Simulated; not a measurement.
# Ti: candidate structures

Aim: relax 3 candidate structures of Ti by the same steps and rank them by energy.

Computed with an electronic-structure code (DFT PBE, scalar-relativistic, plane waves, PAW, unless a step's input says otherwise).

## (1) The structure to begin with

Symmetry: P6/mmm, No. 191, hexagonal system. The conventional cell has a = 4.567 Å, b = 4.567 Å, c = 2.826 Å, α = 90.00°, β = 90.00°, γ = 120.00°. Around Ti (site symmetry 6/mmm) lie 14 Ti at 2.83 to 2.99 Å. Around Ti (site symmetry -6m2) lie 11 Ti at 2.64 to 2.99 Å.

As a file:

```
Ti
1.0
     4.56737    0.00000    0.00000
    -2.28369    3.95546    0.00000
     0.00000    0.00000    2.82624
Ti
3
Cartesian
  0.0000 0.0000 0.0000
  0.0000 2.6370 1.4131
  2.2837 1.3185 1.4131
```

This is candidate A: structure listed in a database for this formula (P6/mmm, No. 191).

## (2) A first look at the start (candidate A)

input.yaml

```yaml
crystal:
  lattice:
    - [4.5673748306, 0.0, 0.0]
    - [-2.2836874153, 3.9554626319, 0.0]
    - [0.0, 0.0, 2.82624427]
  atoms:
    - { symbol: Ti, position: [0.0, 0.0, 0.0] }
    - { symbol: Ti, position: [0.33333333, 0.66666667, 0.5] }
    - { symbol: Ti, position: [0.66666667, 0.33333333, 0.5] }
basis:
  ecutwfc: 420
kpoints:
  mp_grid: { grid: [6, 6, 6] }
hamiltonian:
  xc: pbe
scf:
  occupations: { method: gaussian, width: 0.1 }
  lower_state_search: "off"
output:
  forces: true
  stress: true
  eigenvalues: true
```

Log, cut to the lines that bear on the results:

```text
[...]
SCF converged after 7 iterations
Free energy (F): -7499.024951 eV
[...]
E sigma→0 (E₀):  -7499.017834 eV
Entropy (-TS):   -0.014234 eV (-4.745 meV/atom)
Fermi energy:    13.556427 eV
[...]
--- Forces (eV/Å), atoms counted from 1 ---
  atom   1  Ti     0.00000000    -0.00000000     0.00000000
  atom   2  Ti     0.00000000     0.00000000     0.00000000
  atom   3  Ti    -0.00000000    -0.00000000     0.00000000
[...]
--- Stress (GPa, compression-positive) ---
        1.003006       0.000000       0.000000
        0.000000       1.003006       0.000000
        0.000000       0.000000       0.861793
  P = ⅓ Tr σ = 0.9559 GPa (9.559 kbar)
--- Band table (eV; the first three rows and the last of 28) ---
  k-point 0: bands = ["-43.2679", "-43.0040", "-42.8357", "-19.5955", "-19.5955", "-19.4896", "-19.4896", "-19.2084", "-19.0061", "-18.9229", "-18.8853", "-18.8853", "7.4893", "11.6182", "12.8696", "12.8696", "12.9606", "12.9606", "13.5584", "14.2615", "14.8772", "14.8772"]
[...]
```

It took 1.5 s on 1 thread of an x86-64 CPU, shared host; peak memory 0.38 GiB.

From the probe: pressure 1.0 GPa, largest force 0.00 eV/Å, gap on this mesh none (metal). By this gap the next run takes a mesh of 12×12×16.

## (3) Relaxing cell and atoms (candidate A)

Changes to input.yaml since step 2:

```diff
@@ -12,3 +12,3 @@
 kpoints:
-  mp_grid: { grid: [6, 6, 6] }
+  mp_grid: { grid: [12, 12, 16] }
 hamiltonian:
@@ -17,3 +17,2 @@
   occupations: { method: gaussian, width: 0.1 }
-  lower_state_search: "off"
 output:
@@ -22 +21,6 @@
   eigenvalues: true
+relax:
+  adjacent_minimum: "off"
+  f_tol: 0.01
+  max_steps: 80
+  cell: { stress_tol: 0.05 }
```

Log, cut to the lines that bear on the results:

```text
Warning: RAYON_NUM_THREADS=1 ignored (pool sized by the plan → 1); use --threads N
[...]
Pseudopotentials: kind: paw
Pseudopotential: Ti, paw, valence charge 12, recommended cutoff 420 eV (normal), Ti.paw
Functional definition: PBE
[...]
Crystal: 3 atoms, lattice volume = 51.059 Å³
Basis set: ecut = 420 eV, 975 PW (Γ), exchange–correlation on 64×64×40 points (8 copies of the dense FFT grid, shifted against one another)
[...]
  F+E_penalty+E_count = -7499.02383541 eV   max|allowed force component| = 7.401e-17 eV/Å   (the final SCF, on the basis selected at the relaxed cell)
  cell:  # Å, volume = 51.4338 Å³
    - [4.579308298345114, 0.0, 0.0]
    - [-2.289654149172557, 3.965797318127758, 0.0]
    - [0.0, 0.0, 2.8321650409243637]
  atoms:
    - { symbol: Ti, position: [-1.49196654196276e-35, -2.1640170665962627e-35, 0.0] }
    - { symbol: Ti, position: [0.3333333333333333, 0.6666666666666666, 0.5] }
    - { symbol: Ti, position: [0.6666666666666666, 0.3333333333333333, 0.5] }
```

It took 37 s on 1 thread of an x86-64 CPU, shared host; peak memory 0.52 GiB.

The steps of the relaxation:

| step | energy from step 1 (eV/cell) | largest force component (eV/Å) | pressure (GPa) | volume (Å³) |
| --- | --- | --- | --- | --- |
| 1 | 0.0000 | 0.0000 | 0.82 | 51.06 |
| 2 | -0.0002 | 0.0000 | -0.68 | 51.75 |
| 3 | -0.0009 | 0.0000 | 0.00 | 51.43 |
| 4 | -0.0010 | 0.0000 | -0.01 | 51.43 |

Step 1 is the start. Step 4 repeats the geometry before it on a plane-wave basis chosen anew for that cell, so its energy need not be comparable with the rows above.

|  | before | after | change |
| --- | --- | --- | --- |
| a (Å) | 4.567 | 4.579 | +0.3 % |
| b (Å) | 4.567 | 4.579 | +0.3 % |
| c (Å) | 2.826 | 2.832 | +0.2 % |
| volume (Å³/atom) | 17.02 | 17.14 | +0.7 % |
| shortest distance (Å) | 2.637 | 2.644 | +0.3 % |
| space group (0.01 Å) | P6/mmm | P6/mmm | same |

Forces and stress were held to the start's 24 operations: a distortion of lower symmetry was not tested.

## (4) Candidate B: structure reported for this formula (Fm-3m, No. 225)

It takes space group Fm-3m (No. 225, cubic). The conventional cell has a = 4.060 Å, b = 4.060 Å, c = 4.060 Å, α = 90.00°, β = 90.00°, γ = 90.00°. Ti (site symmetry m-3m) is surrounded by 12 Ti at 2.87 Å.

```cif
data_structure
_symmetry_space_group_name_H-M 'P 1'
_symmetry_Int_Tables_number 1
_cell_length_a 2.8709
_cell_length_b 2.8709
_cell_length_c 2.8709
_cell_angle_alpha 60.000
_cell_angle_beta 60.000
_cell_angle_gamma 60.000
_cell_volume 16.73
loop_
_atom_site_label
_atom_site_type_symbol
_atom_site_fract_x
_atom_site_fract_y
_atom_site_fract_z
_atom_site_occupancy
Ti1 Ti 0.00000 0.00000 0.00000 1
```

## (5) A first look at the start (candidate B)

input.yaml

```yaml
crystal:
  lattice:
    - [0.0, 2.03, 2.03]
    - [2.03, 0.0, 2.03]
    - [2.03, 2.03, 0.0]
  atoms:
    - { symbol: Ti, position: [0.0, 0.0, 0.0] }
basis:
  ecutwfc: 420
kpoints:
  mp_grid: { grid: [8, 8, 8] }
hamiltonian:
  xc: pbe
scf:
  occupations: { method: gaussian, width: 0.1 }
  lower_state_search: "off"
output:
  forces: true
  stress: true
  eigenvalues: true
```

Log, cut to the lines that bear on the results:

```text
Warning: RAYON_NUM_THREADS=1 ignored (pool sized by the plan → 1); use --threads N
[...]
[... 3 set-up lines as earlier in the session ...]
[...]
Crystal: 1 atoms, lattice volume = 16.731 Å³
Basis set: ecut = 420 eV, 331 PW (Γ), exchange–correlation on 40×40×40 points (8 copies of the dense FFT grid, shifted against one another)
[...]
Fermi energy:    13.890033 eV
[...]
--- Forces (eV/Å), atoms counted from 1 ---
  atom   1  Ti    -0.00000000     0.00000000    -0.00000000
[...]
--- Stress (GPa, compression-positive) ---
        4.395863       0.000000      -0.000000
       -0.000000       4.395863      -0.000000
        0.000000      -0.000000       4.395863
  P = ⅓ Tr σ = 4.3959 GPa (43.959 kbar)
--- Band table (eV; the first three rows and the last of 29) ---
  k-point 0: bands = ["-42.7494", "-18.5793", "-18.5793", "-18.5793", "7.7124", "14.7553", "14.7553", "14.7553", "16.4776", "16.4776"]
[...]
```

Wall time 0.61 s (1 thread of an x86-64 CPU, shared host); peak memory 0.32 GiB.

From the probe: pressure 4.4 GPa, largest force 0.00 eV/Å, gap on this mesh none (metal). With stress or forces this large, a rough relaxation on a coarse mesh goes ahead of the careful one.

## (6) Coarse relaxation (candidate B)

Changes to input.yaml since step 5:

```diff
@@ -20 +20,6 @@
   eigenvalues: true
+relax:
+  adjacent_minimum: "off"
+  f_tol: 0.04
+  max_steps: 70
+  cell: { stress_tol: 0.4 }
```

Log:

```text
Warning: RAYON_NUM_THREADS=1 ignored (pool sized by the plan → 1); use --threads N
Engine: dft, x86_64-unknown-linux-gnu
[... 3 set-up lines as earlier in the session ...]
  parameter kappa = 0.804
  parameter beta = 0.06672455060314922
  exchange = pbe_x(kappa = kappa, mu = beta*pi^2/3)
  correlation = pbe_c(beta = beta)
Crystal: 1 atoms, lattice volume = 16.731 Å³
Basis set: ecut = 420 eV, 331 PW (Γ), exchange–correlation on 40×40×40 points (8 copies of the dense FFT grid, shifted against one another)
Bands: 10, of which v1, the nominal top of the filled ones, is band 6 counted from 1 (5 counted from 0)
Symmetry: 48 space group operations
Space group: Fm-3m (ITA 225), of the structure as read, at distance tolerance 2.6e-5 Å
k-points: 29 of 512
Non-local potential: Ti, projectors of the file, l = 0: 3, l = 1: 2, l = 2: 3, l = 3: 1
PAW form: soft (Blöchl's): semilocal exchange-correlation on the pseudo side does not see the compensation charge
PAW one-centre angular grid: Ti, 590 points (default); XC on 64 Gauss nodes
Initial density: superposition of atomic densities (neutral atoms: chi_scale 0, normalization atom), corrected by the library's trained network
Initial wavefunctions: pseudopotential atomic-orbital guess
Functional: x = pbe(κ = 0.804, μ = 0.2195149727645171), c = pbe(β = 0.06672455060314922)
SCF iter   1: F=—  HF=-2499.599674 eV  |F-HF|=—  |Δ(HF+E_count)|=         —  Δρ=4.05e-3  dr2=1.37e-3  ethr=1.77e-3  ⟨swp⟩=4.2  Hψ=1512  notcnv=0
preconditioner: auto → none  [insulator: Δε(μ)=0.104 eV  Ē_g=4.281 eV  σ=0.100 eV  W_gap=0.53  n_scr=0 (ndim 8)  ℏωp=18.2 eV  f_vac=0.000  D(μ)=1.34/eV (n_scr^D=14)  ε∞_Penn≈19.0]
SCF iter   2: F=—  HF=-2499.599581 eV  |F-HF|=—  |Δ(HF+E_count)|=   9.24e-5  Δρ=2.02e-3  dr2=2.53e-4  ethr=1.14e-5  ⟨swp⟩=1.0  Hψ=522  notcnv=0
SCF iter   3: F=—  HF=-2499.599680 eV  |F-HF|=—  |Δ(HF+E_count)|=   9.89e-5  Δρ=7.35e-4  dr2=7.08e-5  ethr=2.11e-6  ⟨swp⟩=2.9  Hψ=465  notcnv=0
SCF iter   4: F=—  HF=-2499.599661 eV  |F-HF|=—  |Δ(HF+E_count)|=   1.87e-5  Δρ=6.43e-5  dr2=2.67e-7  ethr=5.90e-7  ⟨swp⟩=2.9  Hψ=459  notcnv=0
iter 5 did not close the SCF: its close was put off for the readings that it lacked (scf_convergence_deferred on its scf_iter line)
SCF iter   5: F=-2499.599662 eV  HF=-2499.599662 eV  |F-HF|=2.95e-9  |Δ(HF+E_count)|=   1.85e-7  Δρ=5.78e-6  dr2=5.21e-9  ethr=2.22e-9  ⟨swp⟩=2.0  Hψ=342  notcnv=0
SCF iter   6: F=-2499.599662 eV  HF=-2499.599662 eV  |F-HF|=1.64e-11  |Δ(HF+E_count)|=  9.23e-10  Δρ=9.96e-7  dr2=9.96e-11  ethr=4.34e-11  ⟨swp⟩=2.2  Hψ=904  notcnv=0
SCF 1 converged in 6 iterations: F = -2499.599662 eV  dr2 = 9.96e-11
relax step   1: F+E_penalty+E_count = -2499.59966165 eV  Δ(F+E_penalty+E_count) = +0.000e0 eV  max|allowed force component| = 0.000e0 eV/Å  Δτ_max = 0.0000 Å  P = +4.396 GPa  Ω = 16.731 Å³  (6 SCF iters, dr2 threshold 1.00e-7 eV, accepted)
Crystal: 1 atoms, lattice volume = 17.882 Å³
Basis set: ecut = 420 eV, 339 PW (Γ), exchange–correlation on 40×40×40 points (8 copies of the dense FFT grid, shifted against one another)
Initial density: handed on by an earlier stage of this run
Initial wavefunctions: those handed on with the density
iter 1 solved again at ethr=5.19e-6 eV; its pass at ethr=3.10e-3 eV (dr2=6.23e-4 eV) is discarded
SCF iter   1: F=—  HF=-2499.603996 eV  |F-HF|=—  |Δ(HF+E_count)|=         —  Δρ=1.89e-3  dr2=6.60e-4  ethr=5.19e-6  ⟨swp⟩=1.6  Hψ=2024  notcnv=0
preconditioner: auto → none  [metal: Δε(μ)=0.068 eV  Ē_g=3.981 eV  σ=0.100 eV  W_gap=0.37  n_scr=0 (ndim 8)  ℏωp=17.6 eV  f_vac=0.000  D(μ)=1.67/eV (n_scr^D=14)]
SCF iter   2: F=—  HF=-2499.603958 eV  |F-HF|=—  |Δ(HF+E_count)|=   3.75e-5  Δρ=1.15e-3  dr2=1.26e-4  ethr=5.19e-6  ⟨swp⟩=2.7  Hψ=460  notcnv=0
SCF iter   3: F=—  HF=-2499.603969 eV  |F-HF|=—  |Δ(HF+E_count)|=   1.03e-5  Δρ=3.77e-4  dr2=1.05e-5  ethr=1.05e-6  ⟨swp⟩=2.9  Hψ=469  notcnv=0
SCF iter   4: F=—  HF=-2499.603995 eV  |F-HF|=—  |Δ(HF+E_count)|=   2.64e-5  Δρ=6.55e-5  dr2=3.22e-7  ethr=8.76e-8  ⟨swp⟩=1.9  Hψ=337  notcnv=0
SCF iter   5: F=-2499.603996 eV  HF=-2499.603996 eV  |F-HF|=2.68e-9  |Δ(HF+E_count)|=   6.73e-7  Δρ=4.74e-6  dr2=1.88e-9  ethr=8.33e-10  ⟨swp⟩=5.0  Hψ=1275  notcnv=0
SCF 2 converged in 5 iterations: F = -2499.603996 eV  dr2 = 1.88e-9
relax step   2: F+E_penalty+E_count = -2499.60399566 eV  Δ(F+E_penalty+E_count) = -4.334e-3 eV  max|allowed force component| = 0.000e0 eV/Å  Δτ_max = 0.0000 Å  P = -2.814 GPa  Ω = 17.882 Å³  energy of the carried Pulay correction = -1.078e-4 eV  (5 SCF iters, dr2 threshold 1.00e-7 eV, accepted)
Crystal: 1 atoms, lattice volume = 17.414 Å³
iter 1 solved again at ethr=1.01e-6 eV; its pass at ethr=3.10e-3 eV (dr2=1.21e-4 eV) is discarded
SCF iter   1: F=—  HF=-2499.608417 eV  |F-HF|=—  |Δ(HF+E_count)|=         —  Δρ=8.00e-4  dr2=1.17e-4  ethr=1.01e-6  ⟨swp⟩=1.8  Hψ=2011  notcnv=0
preconditioner: auto → none  [metal: Δε(μ)=0.083 eV  Ē_g=4.109 eV  σ=0.100 eV  W_gap=0.44  n_scr=0 (ndim 8)  ℏωp=17.8 eV  f_vac=0.000  D(μ)=1.51/eV (n_scr^D=14)]
SCF iter   2: F=—  HF=-2499.608403 eV  |F-HF|=—  |Δ(HF+E_count)|=   1.39e-5  Δρ=4.57e-4  dr2=1.90e-5  ethr=9.74e-7  ⟨swp⟩=2.4  Hψ=445  notcnv=0
SCF iter   3: F=—  HF=-2499.608411 eV  |F-HF|=—  |Δ(HF+E_count)|=   7.75e-6  Δρ=1.57e-4  dr2=1.68e-6  ethr=1.59e-7  ⟨swp⟩=2.9  Hψ=473  notcnv=0
SCF iter   4: F=-2499.608414 eV  HF=-2499.608414 eV  |F-HF|=4.19e-8  |Δ(HF+E_count)|=   3.17e-6  Δρ=1.97e-5  dr2=3.77e-8  ethr=8.33e-10  ⟨swp⟩=3.3  Hψ=1186  notcnv=0
SCF 3 converged in 4 iterations: F = -2499.608414 eV  dr2 = 3.77e-8
relax step   3: F+E_penalty+E_count = -2499.60841385 eV  Δ(F+E_penalty+E_count) = -4.418e-3 eV  max|allowed force component| = 0.000e0 eV/Å  Δτ_max = 0.0000 Å  P = -0.133 GPa  Ω = 17.414 Å³  energy of the carried Pulay correction = -6.491e-5 eV  (4 SCF iters, dr2 threshold 1.00e-7 eV, accepted)
Initial wavefunctions: pseudopotential atomic-orbital guess (no wavefunctions were taken with the density)
iter 1 solved again at ethr=3.11e-8 eV; its pass at ethr=3.10e-3 eV (dr2=3.73e-6 eV) is discarded
SCF iter   1: F=—  HF=-2499.608451 eV  |F-HF|=—  |Δ(HF+E_count)|=         —  Δρ=1.78e-4  dr2=1.52e-7  ethr=3.11e-8  ⟨swp⟩=2.1  Hψ=2174  notcnv=0
preconditioner: auto → none  [metal: Δε(μ)=0.082 eV  Ē_g=4.103 eV  σ=0.100 eV  W_gap=0.44  n_scr=0 (ndim 8)  ℏωp=17.8 eV  f_vac=0.000  D(μ)=1.51/eV (n_scr^D=14)]
SCF iter   2: F=—  HF=-2499.608464 eV  |F-HF|=—  |Δ(HF+E_count)|=   1.32e-5  Δρ=8.86e-5  dr2=3.37e-8  ethr=1.27e-9  ⟨swp⟩=1.0  Hψ=290  notcnv=0
SCF iter   3: F=—  HF=-2499.608467 eV  |F-HF|=—  |Δ(HF+E_count)|=   3.12e-6  Δρ=7.59e-6  dr2=6.45e-9  ethr=2.81e-10  ⟨swp⟩=2.8  Hψ=460  notcnv=0
SCF iter   4: F=-2499.608467 eV  HF=-2499.608467 eV  |F-HF|=5.91e-12  |Δ(HF+E_count)|=   4.21e-9  Δρ=5.82e-7  dr2=2.56e-11  ethr=5.33e-12  ⟨swp⟩=2.5  Hψ=1034  notcnv=0
SCF 4 converged in 4 iterations: F = -2499.608467 eV  dr2 = 2.56e-11
relax step   4: F+E_penalty+E_count = -2499.60846723 eV  Δ(F+E_penalty+E_count) = -5.338e-5 eV  max|allowed force component| = 0.000e0 eV/Å  Δτ_max = 0.0000 Å  P = -0.134 GPa  Ω = 17.414 Å³  stress off target by 1.34e-1 GPa  SCF on the basis re-selected at this cell (its energy is not comparable with the rows above)  (4 SCF iters)
basis re-selected at this cell: Δ(F+E_penalty+E_count) = -5.338e-5 eV, ΔP = -0.002 GPa vs the last step (what re-selecting the basis moved, of the pressure what is left beyond the Pulay correction that the steps carried, after the strain that the cell walked since its last selection, with what the two solves' SCF thresholds leave and, on support functions, any second-order correction that the steps lacked; it is no measure of the basis error at this ecutwfc). This SCF's stress stands 1.34e-1 GPa from its target on what of the cell is left free (relax.cell.stress_tol is 4.00e-1 GPa) and its largest allowed force component is 0.00e0 eV/Å (relax.f_tol is 4.00e-2 eV/Å): within both
SCF converged after 4 iterations
Free energy (F): -2499.608467 eV
Harris-Foulkes:  -2499.608467 eV  (|F-HF|=5.91e-12)
Internal energy: -2499.600895 eV  (E = F + TS)
E sigma→0 (E₀):  -2499.604681 eV
Entropy (-TS):   -0.007572 eV (-7.572 meV/atom)
Fermi energy:    13.250618 eV
--- Per-component energies (eV) ---
  E_band       = -157.828182
  E_kinetic    = 272.376018
  E_local      = -814.032787  (includes V_loc(G=0)·N_el)
  E_nonlocal   = 8.097448
  E_hartree    = 334.241424
  E_xc         = -97.417042
  E_vxc        = -121.870587  (∫ρ·V_xc dr)
  E_paw        = -1047.586193  (= ΣΔE_a)
  E_vpaw       = -170.881239  (= ΣTr[D̂ρ^β])
  E_aug_tail   = 0.000105  (compensation charges beyond the density's cutoff)
  E_ewald      = -1155.279868
  E_smearing   = -0.007572  (= −TS)
  E_closure    = 0.000000  (closes the sum)
  Σ components = -2499.608467   (vs F -2499.608467, Δ=0.00e0)
--- Forces (eV/Å), atoms counted from 1 ---
  atom   1  Ti    -0.00000000     0.00000000     0.00000000
  max |Σ_I F_I| component: 2.88e-32 eV/Å
--- Stress (GPa, compression-positive) ---
       -0.134394      -0.000000      -0.000000
       -0.000000      -0.134394       0.000000
       -0.000000       0.000000      -0.134394
  P = ⅓ Tr σ = -0.1344 GPa (-1.344 kbar)
--- Band table (eV; the first three rows and the last of 29) ---
  k-point 0: bands = ["-43.4650", "-19.3417", "-19.3417", "-19.3417", "7.1560", "14.0867", "14.0867", "14.0867", "15.7168", "15.7168"]
  k-point 1: bands = ["-43.4474", "-19.4422", "-19.3543", "-19.3543", "7.6492", "13.8008", "14.2458", "14.2458", "15.6275", "15.6275"]
  k-point 2: bands = ["-43.4045", "-19.6801", "-19.3847", "-19.3847", "8.9352", "13.2918", "14.3436", "14.3436", "15.7889", "15.7889"]
  k-point 28: bands = ["-43.3034", "-19.7707", "-19.7707", "-19.5849", "11.7028", "12.8308", "12.8308", "15.3437", "17.0563", "21.5615"]
--- Relaxed structure (3 steps of the walk, 3 accepted, 1 SCFs on fresh bases) ---
  F+E_penalty+E_count = -2499.60846723 eV   max|allowed force component| = 0.000e0 eV/Å   (the final SCF, on the basis selected at the relaxed cell)
  cell:  # Å, volume = 17.4145 Å³
    - [-7.961518801399364e-37, 2.057279840709363, 2.057279840709363]
    - [2.057279840709363, -8.916901057567283e-35, 2.057279840709363]
    - [2.057279840709363, 2.057279840709363, -2.173494632782025e-34]
  atoms:
    - { symbol: Ti, position: [0.0, 0.0, 0.0] }
```

It took 2.1 s on 1 thread of an x86-64 CPU, shared host; peak memory 0.34 GiB.

The steps of the relaxation:

```csv
step,energy from step 1 (eV/cell),largest force component (eV/Å),pressure (GPa),volume (Å³)
1,0.0000,0.0000,4.40,16.73
2,-0.0043,0.0000,-2.81,17.88
3,-0.0088,0.0000,-0.13,17.41
4,-0.0088,0.0000,-0.13,17.41
```

Step 1 is the start. Step 4 repeats the geometry before it on a plane-wave basis chosen anew for that cell, so its energy need not be comparable with the rows above.

Lengths and angles in the start's conventional setting:

|  | before | after | change |
| --- | --- | --- | --- |
| a (Å) | 4.060 | 4.115 | +1.3 % |
| b (Å) | 4.060 | 4.115 | +1.3 % |
| c (Å) | 4.060 | 4.115 | +1.3 % |
| volume (Å³/atom) | 16.73 | 17.41 | +4.1 % |
| shortest distance (Å) | 2.871 | 2.909 | +1.3 % |
| space group (0.01 Å) | Fm-3m | Fm-3m | same |

Forces and stress were held to the start's 48 operations: a distortion of lower symmetry was not tested.

(Part 1 of 3 ends here.)
